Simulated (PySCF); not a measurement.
# Si₄H₁₀: NMR shifts at several levels of theory

Aim: compute the NMR shifts of Si₄H₁₀ (`[SiH3][SiH]([SiH3])[SiH3]`) at several levels, and see how far they spread and what each costs.

The runs use PySCF 2.14.0, with density-fitted response routines of our own; the level of theory stands in each step. All values are computed, except where a source is named. Atoms count from 0, in the outputs and in this text.

**What was measured.**

C. Corminboeuf, T. Heine, J. Weber, Chem. Phys. Lett. 357 (2002) 1 reports: 29Si shift of Si0, Si2, Si3 against TMS (phase not stated) -93.6 ppm; 29Si shift of Si1 against TMS (phase not stated) -136.3 ppm.

How close the calculation comes is told below.

### Step 1. The starting structure

14 atoms, charge 0, multiplicity 1; geometry from: GFN2-xTB.

Bonds of the start (Å): Si0–Si1 2.33, Si1–Si2 2.33, Si1–Si3 2.33, Si0–H4 1.46, Si0–H5 1.47, Si0–H6 1.46, Si1–H7 1.48, Si2–H8 1.47, Si2–H9 1.47, Si2–H10 1.46, Si3–H11 1.46, Si3–H12 1.47, Si3–H13 1.47.

### Step 2. Relaxing the molecule at PBE0-D3(BJ)/def2-SVP

The job: settings as JSON, then the geometry in Å.

```
{"job": {"xc": "PBE0", "basis": "def2-SVP", "d3": "d3bj", "grid": 1, "kind": "geom"}, "charge": 0, "multiplicity": 1}
Si    -0.025030     2.195340    -0.631560
Si     0.058310     0.100290     0.378240
Si     1.933600    -1.152980    -0.200040
Si    -1.927050    -1.088430     0.126340
H      1.232740     2.940680    -0.540330
H     -0.334510     2.080560    -2.059480
H     -1.053950     3.064340    -0.055440
H      0.187610     0.370210     1.832630
H      3.125520    -0.336130    -0.442710
H      1.698920    -1.913260    -1.430880
H      2.311080    -2.133000     0.820770
H     -2.271020    -1.918360     1.282190
H     -3.080970    -0.215540    -0.105960
H     -1.856620    -1.994660    -1.023080
```

Started as:

```console
OMP_NUM_THREADS=1 python probes_run.py task.json out
```

This one command runs all jobs of the session in turn.

Output:

```text
step   0  E = -1163.10921728  max force = 0.012032
step   1  E = -1163.11470562  max force = 0.006432
step   2  E = -1163.11516560  max force = 0.003536
step   3  E = -1163.11542689  max force = 0.001205
step   4  E = -1163.11560357  max force = 0.001680
step   5  E = -1163.11588088  max force = 0.002901
step   6  E = -1163.11603067  max force = 0.002178
step   7  E = -1163.11619383  max force = 0.000852
step   8  E = -1163.11635444  max force = 0.001983
step   9  E = -1163.11653352  max force = 0.002450
step  10  E = -1163.11666052  max force = 0.001629
step  11  E = -1163.11669780  max force = 0.000241
step  12  E = -1163.11669935  max force = 0.000068
optimisation converged
```

It took 74 s on 1 thread of AMD EPYC 9R45, shared host; peak memory 0.52 GiB.

Step by step:

| step | energy from step 0 (eV) | largest force component (eV/Å) |
| --- | --- | --- |
| 0 | 0.0000 | 0.6187 |
| 1 | -0.1493 | 0.3307 |
| 2 | -0.1619 | 0.1818 |
| 3 | -0.1690 | 0.0620 |
| 4 | -0.1738 | 0.0864 |
| 5 | -0.1813 | 0.1492 |
| 6 | -0.1854 | 0.1120 |
| 7 | -0.1898 | 0.0438 |
| 8 | -0.1942 | 0.1020 |
| 9 | -0.1991 | 0.1260 |
| 10 | -0.2025 | 0.0838 |
| 11 | -0.2036 | 0.0124 |
| 12 | -0.2036 | 0.0035 |

Close pairs (by a distance rule), those that changed most:

| bond | before (Å) | after (Å) | change (Å) |
| --- | --- | --- | --- |
| Si3–H11 | 1.464 | 1.495 | +0.031 |
| Si2–H10 | 1.465 | 1.495 | +0.031 |
| Si0–H6 | 1.465 | 1.495 | +0.031 |
| Si0–H4 | 1.465 | 1.495 | +0.031 |
| Si3–H13 | 1.465 | 1.496 | +0.030 |
| Si0–H5 | 1.466 | 1.496 | +0.030 |
| Si2–H9 | 1.466 | 1.496 | +0.030 |
| Si3–H12 | 1.465 | 1.496 | +0.030 |

The final coordinates are the input of the step that follows.

| at the end point | value |
| --- | --- |
| rotational constants (GHz, main isotopes) | 1.890, 1.874, 1.046 |
| dipole moment (D) | 0.13 |

### Step 3. Shielding tensors: PBE0/cc-pVDZ

The job: settings as JSON, then the geometry in Å.

```
{"job": {"kind": "nmr", "xc": "PBE0", "basis": "cc-pVDZ", "pop": true}, "charge": 0, "multiplicity": 1}
Si    -0.054738     2.110887    -0.771863
Si     0.074254     0.163789     0.528510
Si     1.914822    -1.107819    -0.174589
Si    -1.889846    -1.076785     0.216621
H      1.174393     2.945997    -0.604396
H     -0.178195     1.719932    -2.210478
H     -1.250853     2.923432    -0.390544
H      0.225048     0.524934     1.975689
H      3.188235    -0.350140     0.026184
H      1.760547    -1.412964    -1.630781
H      1.991466    -2.396101     0.580971
H     -1.880531    -2.311397     1.060329
H     -3.091213    -0.257668     0.566579
H     -1.984761    -1.477038    -1.221542
```

Level: GIAO PBE0/cc-pVDZ NMR shielding, non-relativistic, gas phase.

Output:

```text
coarse grid: 12696 points
cycle   1  E = -1163.4389231258  dE = -3.386e-01  |g| = 1.113e-01  |ddm| = 6.060e+00
cycle   2  E = -1163.4425931350  dE = -3.670e-03  |g| = 4.096e-02  |ddm| = 5.303e-01
cycle   3  E = -1163.4430875245  dE = -4.944e-04  |g| = 2.310e-02  |ddm| = 1.797e-01
cycle   4  E = -1163.4433147408  dE = -2.272e-04  |g| = 2.920e-03  |ddm| = 7.463e-02
cycle   5  E = -1163.4433178476  dE = -3.107e-06  |g| = 5.520e-04  |ddm| = 1.206e-02
final grid: 101424 points
cycle   6  E = -1163.4631933525  dE = -2.250e-06  |g| = 9.419e-04  |ddm| = 1.752e-02
cycle   7  E = -1163.4631934994  dE = -1.469e-07  |g| = 6.270e-04  |ddm| = 5.617e-03
cycle   8  E = -1163.4631936532  dE = -1.539e-07  |g| = 1.002e-04  |ddm| = 2.425e-03
cycle   9  E = -1163.4631936575  dE = -4.293e-09  |g| = 1.755e-05  |ddm| = 3.027e-04
cycle  10  E = -1163.4631936577  dE = -1.326e-10  |g| = 1.916e-06  |ddm| = 6.660e-05
converged SCF energy = -1163.4631936577

GIAO shielding tensors (ppm)
atom      isotropic    diamagn.    paramagn.     s11        s22        s33       span
  0 Si     507.086     882.188    -375.101    500.467    501.835    518.957     18.491
  1 Si     530.468     884.591    -354.123    524.299    524.447    542.659     18.361
  2 Si     507.068     882.189    -375.121    500.349    502.023    518.832     18.483
  3 Si     507.219     882.236    -375.017    500.894    501.787    518.975     18.080
  4 H       27.526      29.172      -1.646     23.918     25.345     33.316      9.398
  5 H       27.771      29.888      -2.117     24.640     25.845     32.829      8.189
  6 H       27.536      29.219      -1.683     23.907     25.409     33.292      9.385
  7 H       28.080      29.950      -1.869     24.885     24.911     34.445      9.560
  8 H       27.527      29.179      -1.652     23.931     25.338     33.310      9.379
  9 H       27.769      29.890      -2.121     24.624     25.845     32.837      8.214
 10 H       27.532      29.225      -1.693     23.901     25.401     33.294      9.393
 11 H       27.523      29.222      -1.699     23.933     25.305     33.331      9.399
 12 H       27.540      29.268      -1.728     23.889     25.452     33.279      9.390
 13 H       27.771      29.925      -2.154     24.634     25.845     32.834      8.199
```

Wall time 15 s (1 thread of AMD EPYC 9R45, shared host); peak memory 0.67 GiB.

The references, computed at this level on geometries of the same kind, shield at (ppm): 1H TMS 31.29, 29Si TMS 418.6. Their shielding less the atom's gives the shift. The references are single molecules in the gas phase. Atoms listed in one row are averaged.

```
                        atoms                           environment  σ (ppm)  δ (ppm)  measured
H4, H5, H6, H8, H9 and 4 more    hydrogen on a silicon bonded to Si    27.61     3.68         –
                           H7  hydrogen on a silicon bonded to 3 Si    28.08     3.21         –
                Si0, Si2, Si3             silicon bonded to Si, 3 H    507.1    -88.5     -93.6
                          Si1             silicon bonded to 3 Si, H    530.5   -111.9    -136.3
```

Measured values: C. Corminboeuf, T. Heine, J. Weber, Chem. Phys. Lett. 357 (2002) 1, against TMS.

The run also stored atomic charges by several schemes (e):

```
        atoms  Mulliken   IAO  Hirshfeld  ESP fit
Si0, Si2, Si3      0.11  0.28       0.21     0.07
          Si1     -0.12  0.00       0.08     0.09
```

Mayer bond orders: Si0–Si1 0.96, Si1–Si2 0.96, Si1–Si3 0.96.

### Step 4. Shielding tensors: PBE0/cc-pVTZ

The job, as its differences from that of step 3:

```diff
@@ -1,2 +1,2 @@
-{"job": {"kind": "nmr", "xc": "PBE0", "basis": "cc-pVDZ", "pop": true}, "charge": 0, "multiplicity": 1}
+{"job": {"kind": "nmr", "xc": "PBE0", "basis": "cc-pVTZ", "pop": true}, "charge": 0, "multiplicity": 1}
 Si    -0.054738     2.110887    -0.771863
```

Level: GIAO PBE0/cc-pVTZ NMR shielding, non-relativistic, gas phase.

Output:

```text
coarse grid: 12696 points
cycle   1  E = -1163.4934012513  dE = -3.940e-01  |g| = 1.706e-01  |ddm| = 6.265e+00
cycle   2  E = -1163.4981239958  dE = -4.723e-03  |g| = 6.316e-02  |ddm| = 5.341e-01
cycle   3  E = -1163.4986451740  dE = -5.212e-04  |g| = 2.062e-02  |ddm| = 1.182e-01
cycle   4  E = -1163.4987845652  dE = -1.394e-04  |g| = 7.097e-03  |ddm| = 6.228e-02
cycle   5  E = -1163.4988044894  dE = -1.992e-05  |g| = 8.978e-04  |ddm| = 1.619e-02
cycle   6  E = -1163.4988047172  dE = -2.278e-07  |g| = 9.439e-05  |ddm| = 2.300e-03
final grid: 101424 points
cycle   7  E = -1163.5186329164  dE = -1.598e-05  |g| = 7.711e-04  |ddm| = 4.934e-02
cycle   8  E = -1163.5186330208  dE = -1.044e-07  |g| = 4.031e-04  |ddm| = 2.924e-03
cycle   9  E = -1163.5186330525  dE = -3.166e-08  |g| = 7.629e-05  |ddm| = 8.513e-04
cycle  10  E = -1163.5186330540  dE = -1.530e-09  |g| = 3.209e-05  |ddm| = 2.267e-04
cycle  11  E = -1163.5186330544  dE = -4.204e-10  |g| = 3.146e-06  |ddm| = 6.117e-05
converged SCF energy = -1163.5186330544

GIAO shielding tensors (ppm)
atom      isotropic    diamagn.    paramagn.     s11        s22        s33       span
  0 Si     458.395     886.604    -428.208    450.006    455.574    469.606     19.600
  1 Si     495.507     889.171    -393.664    486.414    486.574    513.533     27.120
  2 Si     458.468     886.612    -428.144    451.333    454.631    469.440     18.107
  3 Si     458.552     886.652    -428.099    449.974    456.045    469.638     19.664
  4 H       27.456      29.199      -1.743     24.047     25.399     32.924      8.877
  5 H       27.691      29.907      -2.216     24.734     25.857     32.482      7.748
  6 H       27.465      29.244      -1.779     24.035     25.459     32.900      8.865
  7 H       27.995      30.204      -2.209     24.931     24.957     34.099      9.168
  8 H       27.456      29.207      -1.750     24.059     25.391     32.919      8.860
  9 H       27.689      29.911      -2.222     24.720     25.854     32.493      7.773
 10 H       27.461      29.258      -1.797     24.030     25.452     32.900      8.870
 11 H       27.454      29.259      -1.805     24.062     25.359     32.942      8.880
 12 H       27.467      29.294      -1.827     24.016     25.500     32.886      8.869
 13 H       27.691      29.948      -2.257     24.728     25.858     32.486      7.759
```

Run time: 49 s. Hardware: 1 thread of AMD EPYC 9R45, shared host; peak memory 1.1 GiB.

This run: δ Si0 -98.5, Si1 -135.5, H4 3.75, H7 3.30 ppm (means over like atoms).

### Step 5. NMR shieldings: PBE0/aug-cc-pVDZ

The job, as its differences from that of step 4:

```diff
@@ -1,2 +1,2 @@
-{"job": {"kind": "nmr", "xc": "PBE0", "basis": "cc-pVTZ", "pop": true}, "charge": 0, "multiplicity": 1}
+{"job": {"kind": "nmr", "xc": "PBE0", "basis": "aug-cc-pVDZ", "pop": true}, "charge": 0, "multiplicity": 1}
 Si    -0.054738     2.110887    -0.771863
```

With the program's defaults for keys left out, this is: GIAO PBE0/aug-cc-pVDZ NMR shielding, non-relativistic, gas phase.

Output:

```text
coarse grid: 12696 points
cycle   1  E = -1163.4433296308  dE = -3.441e-01  |g| = 1.129e-01  |ddm| = 7.226e+00
cycle   2  E = -1163.4470953937  dE = -3.766e-03  |g| = 3.651e-02  |ddm| = 6.920e-01
cycle   3  E = -1163.4474357812  dE = -3.404e-04  |g| = 2.287e-02  |ddm| = 2.052e-01
cycle   4  E = -1163.4476608678  dE = -2.251e-04  |g| = 2.979e-03  |ddm| = 7.332e-02
cycle   5  E = -1163.4476641169  dE = -3.249e-06  |g| = 6.217e-04  |ddm| = 1.334e-02
final grid: 101424 points
cycle   6  E = -1163.4676345313  dE = -5.588e-06  |g| = 1.003e-03  |ddm| = 1.153e-01
cycle   7  E = -1163.4676347114  dE = -1.801e-07  |g| = 6.560e-04  |ddm| = 9.913e-03
cycle   8  E = -1163.4676348773  dE = -1.658e-07  |g| = 1.129e-04  |ddm| = 2.649e-03
cycle   9  E = -1163.4676348827  dE = -5.396e-09  |g| = 2.884e-05  |ddm| = 4.280e-04
cycle  10  E = -1163.4676348830  dE = -3.445e-10  |g| = 2.536e-06  |ddm| = 1.259e-04
converged SCF energy = -1163.4676348830

GIAO shielding tensors (ppm)
atom      isotropic    diamagn.    paramagn.     s11        s22        s33       span
  0 Si     510.588     892.741    -382.153    499.147    504.511    528.107     28.959
  1 Si     529.016     887.196    -358.179    518.986    519.253    548.810     29.824
  2 Si     510.346     892.813    -382.468    500.008    503.096    527.934     27.926
  3 Si     510.839     892.891    -382.052    499.156    505.145    528.217     29.061
  4 H       27.482      30.128      -2.646     23.947     25.326     33.172      9.224
  5 H       27.736      30.974      -3.239     24.654     25.793     32.760      8.106
  6 H       27.492      30.194      -2.702     23.935     25.390     33.151      9.216
  7 H       28.029      28.685      -0.656     24.894     24.922     34.271      9.378
  8 H       27.483      30.213      -2.730     23.963     25.318     33.168      9.205
  9 H       27.735      31.063      -3.328     24.639     25.792     32.773      8.134
 10 H       27.488      30.254      -2.766     23.932     25.384     33.148      9.216
 11 H       27.480      30.263      -2.783     23.964     25.284     33.192      9.227
 12 H       27.494      30.243      -2.749     23.914     25.434     33.136      9.222
 13 H       27.735      31.024      -3.289     24.648     25.794     32.763      8.114
```

It took 30 s on 1 thread of AMD EPYC 9R45, shared host; peak memory 1.2 GiB.

This run: δ Si0 -93.9, Si1 -112.3, H4 3.83, H7 3.37 ppm (means over like atoms).

(Part 1 of 2 ends here.)
